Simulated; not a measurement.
# Al₃Ru₂: a line through an energy map, part 2 of 2

How does the energy of Al₃Ru₂ (I4/mmm, No. 139; 5 atoms in the cell) vary with equal normal strain along x and y, at amplitude of mode 4 (140 cm⁻¹) = −0.062 Å?

DFT PBE, scalar-relativistic, plane waves, PAW. The steps go on from the part before.

## Step 8: Point (−0.062 Å, 4.00 %)

input.yaml reads:

```yaml
crystal:
  lattice:
    - [-1.6127018195, 1.6127018195, 7.1790225487]
    - [1.6127018195, -1.6127018195, 7.1790225487]
    - [1.6127018195, 1.6127018195, -7.1790225487]
  atoms:
    - { symbol: Al, position: [0.0, 0.0, 0.0] }
    - { symbol: Al, position: [0.8061065142, 0.8157953163, 0.0096888021] }
    - { symbol: Al, position: [0.1938934858, 0.1842046837, -0.0096888021] }
    - { symbol: Ru, position: [0.6059929233, 0.5858726508, -0.0201202725] }
    - { symbol: Ru, position: [0.3940070767, 0.4141273492, 0.0201202725] }
basis:
  ecutwfc: 420
kpoints:
  mp_grid: { grid: [18, 18, 18] }
hamiltonian:
  xc: pbe
  pseudopotentials: { kind: paw, paw: { folder: soft_1 } }
scf:
  occupations: { method: gaussian, width: 0.15 }
output:
  forces: true
  stress: true
  eigenvalues: true
  write_density: true
  write_potential: true
  elf: true
  volumetric_format: npy
```

Run with:

```sh
> dft run input.yaml --threads 4 --pin off --max-ram 8192MiB --backend cpu --events-out ev --progress --plain --runs-dir out
```

Log:

```text
Warning: RAYON_NUM_THREADS=4 ignored (pool sized by the plan → 4); use --threads N
basis.fft_grid_basis auto: the FFT boxes are laid along the combinations [[1, -1, 0], [0, 1, 0], [1, 0, 1]] of the cell's own vectors, 4.561, 7.533 and 3.225 Å long. The dense box has 32×54×24 points. Along the cell's own vectors, as sized, it would have 54×54×54, 3.80 times as many. Of the 4 symmetry operations that the crystal satisfies within crystal.symmetry.tolerance (time reversal apart; of a slab, those that keep its plane) the dense box along the cell's own vectors carries 4, and the one as laid loses 2 of those. basis.fft_grid_basis: typed keeps the cell's own vectors: state it where this run's energies or levels are differenced outside the engine with another run's, or held beside a run that keeps those vectors. Those combinations have planes normal to reciprocal vector 3, as the cell's own vectors have. Each planar average written beside output.write_density, output.write_potential has a row for each plane of the box: 24. The volumetric files lie along those combinations, not along the cell's own vectors: a cube or XSF file states them, and fields.json those of NumPy files.
Engine: dft, aarch64-unknown-linux-gnu
Pseudopotentials: kind: paw
Pseudopotential: Al, paw, valence charge 3, recommended cutoff 420 eV (normal), <dir>
Pseudopotential: Ru, paw, valence charge 16, recommended cutoff 420 eV (normal), <dir>
Functional definition: PBE
  parameter kappa = 0.804
  parameter beta = 0.06672455060314922
  exchange = pbe_x(kappa = kappa, mu = beta*pi^2/3)
  correlation = pbe_c(beta = beta)
Crystal: 5 atoms, lattice volume = 74.685 Å³
Basis set: ecut = 420 eV, 1451 PW (Γ), FFT grids on a1−a2, a2, a1+a3, exchange–correlation on 64×108×48 points (8 copies of the dense FFT grid, shifted against one another)
Bands: 26, of which v1, the nominal top of the filled ones, is band 21 counted from 1 (20 counted from 0)
Symmetry: 4 space group operations
Space group: C2/m (ITA 12), of the structure as read, at distance tolerance 4.2e-5 Å
k-points: 1550 of 5832
Non-local potential: Al, projectors of the file, l = 0: 2, l = 1: 2, l = 2: 1
Non-local potential: Ru, projectors of the file, l = 0: 3, l = 1: 2, l = 2: 2, l = 3: 1
PAW form: soft (Blöchl's): semilocal exchange-correlation on the pseudo side does not see the compensation charge
PAW one-centre angular grid: Al, 110 points (default); XC on 64 Gauss nodes
PAW one-centre angular grid: Ru, 590 points (default); XC on 64 Gauss nodes
Initial density: superposition of atomic densities (chi_scale 0.1, normalization cell, long waves kept (reshape's long-wave potential 0.08 eV rms))
Initial wavefunctions: pseudopotential atomic-orbital guess
Functional: x = pbe(κ = 0.804, μ = 0.2195149727645171), c = pbe(β = 0.06672455060314922)
SCF iter   1: F=—  HF=-13375.582316 eV  |F-HF|=—  |Δ(HF+E_count)|=         —  Δρ=1.14e-1  dr2=1.58e1  ethr=3.10e-3  ⟨swp⟩=6.0  Hψ=178886  notcnv=0
preconditioner: auto → Kerker (q_TF=auto, 2.469 Å⁻¹)  [metal: Δε(μ)=0.001 eV  Ē_g=6.063 eV  σ=0.150 eV  W_gap=0.00  n_scr=20 (ndim 8)  ℏωp=21.5 eV  f_vac=0.000  D(μ)=4.10/eV (n_scr^D=42)]
SCF iter   2: F=—  HF=-13373.582554 eV  |F-HF|=—  |Δ(HF+E_count)|=    2.00e0  Δρ=5.05e-2  dr2=3.13e0  ethr=3.10e-3  ⟨swp⟩=2.6  Hψ=87907  notcnv=0  defer=1592
SCF iter   3: F=—  HF=-13373.096620 eV  |F-HF|=—  |Δ(HF+E_count)|=   4.86e-1  Δρ=8.06e-3  dr2=6.48e-2  ethr=3.10e-3  ⟨swp⟩=2.2  Hψ=61489  notcnv=0  defer=1592
SCF iter   4: F=—  HF=-13373.085216 eV  |F-HF|=—  |Δ(HF+E_count)|=   1.14e-2  Δρ=1.56e-3  dr2=2.97e-3  ethr=1.58e-4  ⟨swp⟩=1.1  Hψ=53056  notcnv=0  defer=1593
SCF iter   5: F=—  HF=-13373.084430 eV  |F-HF|=—  |Δ(HF+E_count)|=   7.86e-4  Δρ=4.09e-4  dr2=1.75e-4  ethr=7.25e-6  ⟨swp⟩=2.3  Hψ=59497  notcnv=0  defer=1593
SCF iter   6: F=—  HF=-13373.084367 eV  |F-HF|=—  |Δ(HF+E_count)|=   6.25e-5  Δρ=8.32e-5  dr2=6.35e-6  ethr=4.27e-7  ⟨swp⟩=2.0  Hψ=55454  notcnv=0  defer=1593
SCF iter   7: F=—  HF=-13373.084343 eV  |F-HF|=—  |Δ(HF+E_count)|=   2.44e-5  Δρ=2.32e-5  dr2=4.19e-7  ethr=1.55e-8  ⟨swp⟩=2.1  Hψ=60007  notcnv=0  defer=1593
SCF iter   8: F=-13373.084343 eV  HF=-13373.084343 eV  |F-HF|=1.32e-8  |Δ(HF+E_count)|=   9.95e-8  Δρ=3.73e-6  dr2=1.63e-8  ethr=2.44e-10  ⟨swp⟩=12.7  Hψ=275177  notcnv=0
SCF 1 converged in 8 iterations: F = -13373.084343 eV  dr2 = 1.63e-8
SCF converged after 8 iterations
Free energy (F): -13373.084343 eV
Harris-Foulkes:  -13373.084343 eV  (|F-HF|=1.32e-8)
Internal energy: -13373.068972 eV  (E = F + TS)
E sigma→0 (E₀):  -13373.076657 eV
Entropy (-TS):   -0.015371 eV (-3.074 meV/atom)
Fermi energy:    12.996845 eV
--- Per-component energies (eV) ---
  E_band       = -330.598474
  E_kinetic    = 990.086799
  E_local      = -4259.730854  (includes V_loc(G=0)·N_el)
  E_nonlocal   = 858.930354
  E_hartree    = 1592.389061
  E_xc         = -453.250727
  E_vxc        = -517.651045  (∫ρ·V_xc dr)
  E_paw        = -8413.882101  (= ΣΔE_a)
  E_vpaw       = -587.021453  (= ΣTr[D̂ρ^β])
  E_aug_tail   = 0.001318  (compensation charges beyond the density's cutoff)
  E_ewald      = -3687.612822
  E_smearing   = -0.015371  (= −TS)
  E_closure    = 0.000000  (closes the sum)
  Σ components = -13373.084343   (vs F -13373.084343, Δ=0.00e0)
--- Forces (eV/Å), atoms counted from 1 ---
  atom   1  Al     0.00000000     0.00000000     0.00000000
  atom   2  Al    -0.08259797     0.00000000     0.01799059
  atom   3  Al     0.08259797     0.00000000    -0.01799059
  atom   4  Ru     0.32958421     0.00000000     0.20251355
  atom   5  Ru    -0.32958421     0.00000000    -0.20251355
  max |Σ_I F_I| component: 0.00e0 eV/Å
--- Stress (GPa, compression-positive) ---
      -14.365997       0.000000      -1.443272
        0.000000     -14.201626       0.000000
       -1.443272       0.000000      -6.952123
  P = ⅓ Tr σ = -11.8399 GPa (-118.399 kbar)
--- Band table (eV; the first three rows and the last of 1550) ---
  k-point 0: bands = ["-58.8831", "-58.8773", "-28.9007", "-28.8995", "-28.8963", "-28.8924", "-28.8765", "-28.7969", "3.2819", "6.1547", "6.3266", "9.8210", "10.0211", "10.2736", "11.6741", "11.6815", "11.9862", "12.1596", "12.1610", "12.5966", "12.7358", "16.4020", "17.6260", "17.7551", "17.7588", "18.1289"]
  k-point 1: bands = ["-58.8828", "-58.8769", "-28.9032", "-28.9020", "-28.8983", "-28.8948", "-28.8765", "-28.7964", "3.3768", "6.2120", "6.4277", "9.8540", "10.0464", "10.2889", "11.6041", "11.7124", "11.9070", "12.0933", "12.1678", "12.4751", "12.6394", "16.5067", "17.2532", "17.4352", "17.6612", "18.0015"]
  k-point 2: bands = ["-58.8818", "-58.8760", "-28.9105", "-28.9092", "-28.9044", "-28.9019", "-28.8757", "-28.7952", "3.6580", "6.3805", "6.7217", "9.9486", "10.1196", "10.3205", "11.4051", "11.7215", "11.8183", "11.9348", "12.0954", "12.1425", "12.3944", "16.5487", "16.5809", "17.1607", "17.4516", "17.6279"]
  k-point 1549: bands = ["-58.8831", "-58.8773", "-28.9007", "-28.8995", "-28.8961", "-28.8923", "-28.8755", "-28.7981", "3.7682", "4.4545", "8.3038", "9.4130", "9.9282", "10.3867", "11.4495", "11.4651", "11.4703", "12.5222", "12.5262", "12.6197", "12.7176", "15.3066", "16.6262", "16.6870", "18.7048", "20.2341"]
```

Run time: 52 s. Hardware: 4 threads of Arm Neoverse V2, shared host; peak memory 2 GiB.

Axes a, b and c in the maps are those of this run's conventional cell (a, b, c = 14.716, 3.225, 3.225 Å).

Density in a lattice plane of the grid's cell (edges 14.72 and 3.23 Å, at 0.000 of the third edge), which holds Al and Ru.

Ten even steps from '0' (0.05 e/Å³) to '9' (9.65 e/Å³):
```
000000000000001300000000
000000000000008910000000
000000000570007500000000
000000001980000000000000
000000000310000000000000
000000000000000000000000
```
Columns run along the first of these edges and rows up along the second, over one cell in 24 and 6 even steps from the bottom left corner. Atoms in the plane (fractional): Al at (0.00, 0.00), Al at (0.19, 0.20), Al at (0.81, 0.80), Ru at (0.39, 0.37), Ru at (0.61, 0.63).

ELF in the same plane.

Ten even steps from '0' (0.03) to '9' (0.84):
```
055564244433424535600552
554444343232336636602555
444464553673337635546444
555520663663323234344445
025500653542433444246555
916532553124442135523561
```
Columns run along the first of these edges and rows up along the second, over one cell in 24 and 6 even steps from the bottom left corner. Atoms in the plane (fractional): Al at (0.00, 0.00), Al at (0.19, 0.20), Al at (0.81, 0.80), Ru at (0.39, 0.37), Ru at (0.61, 0.63).

Both are smooth fields of the valence electrons: close to the nuclei they are not physical.

Outside the cores ELF peaks at 0.71 on the Al–Ru line, 1.0 Å from Al; 0.60 beside Al, off the lines to its neighbours, 1.1 Å from Al.

That is 297 meV from the zero.

## Step 9: Results

What follows sums up all 2 parts.

| equal normal strain along x and y (%) | step | energy (meV) | slope (meV per %) | pressure (GPa) | largest force on an atom (eV/Å) |
| --- | --- | --- | --- | --- | --- |
| −4.00 | 3 | 378 | −181 | 18.6 | 0.67 |
| −2.67 | 4 | 181 | −115 | 11.6 | 0.58 |
| −1.33 | – | 68 | −56 | 5.5 | 0.51 |
| 0.00 | 5 | 30 | −2 | 0.2 | 0.45 |
| 1.33 | 6 | 60 | 46 | −4.4 | 0.42 |
| 2.67 | 7 | 152 | 90 | −8.4 | 0.40 |
| 4.00 | 8 | 297 | 128 | −11.8 | 0.39 |

Energies count from the relaxed high-symmetry cell. Rows without a step come from runs not printed here or follow by symmetry. Slopes come from the forces (and the stress, where the cell changes), not from differences of energies.

**Reading.** The lowest point of the line is at 0.00 %, 30 meV from the zero. A fit to energies and slopes at the lowest point and its two neighbours puts the minimum at 0.047 %, with a curvature of about 38 meV per %². The highest point computed, at −4.00 %, lies 348 meV above the lowest. This is one cut through a surface in two coordinates; the map's lowest point lies off it. A rigid map gives upper bounds: relaxing the other coordinates can only lower a point.
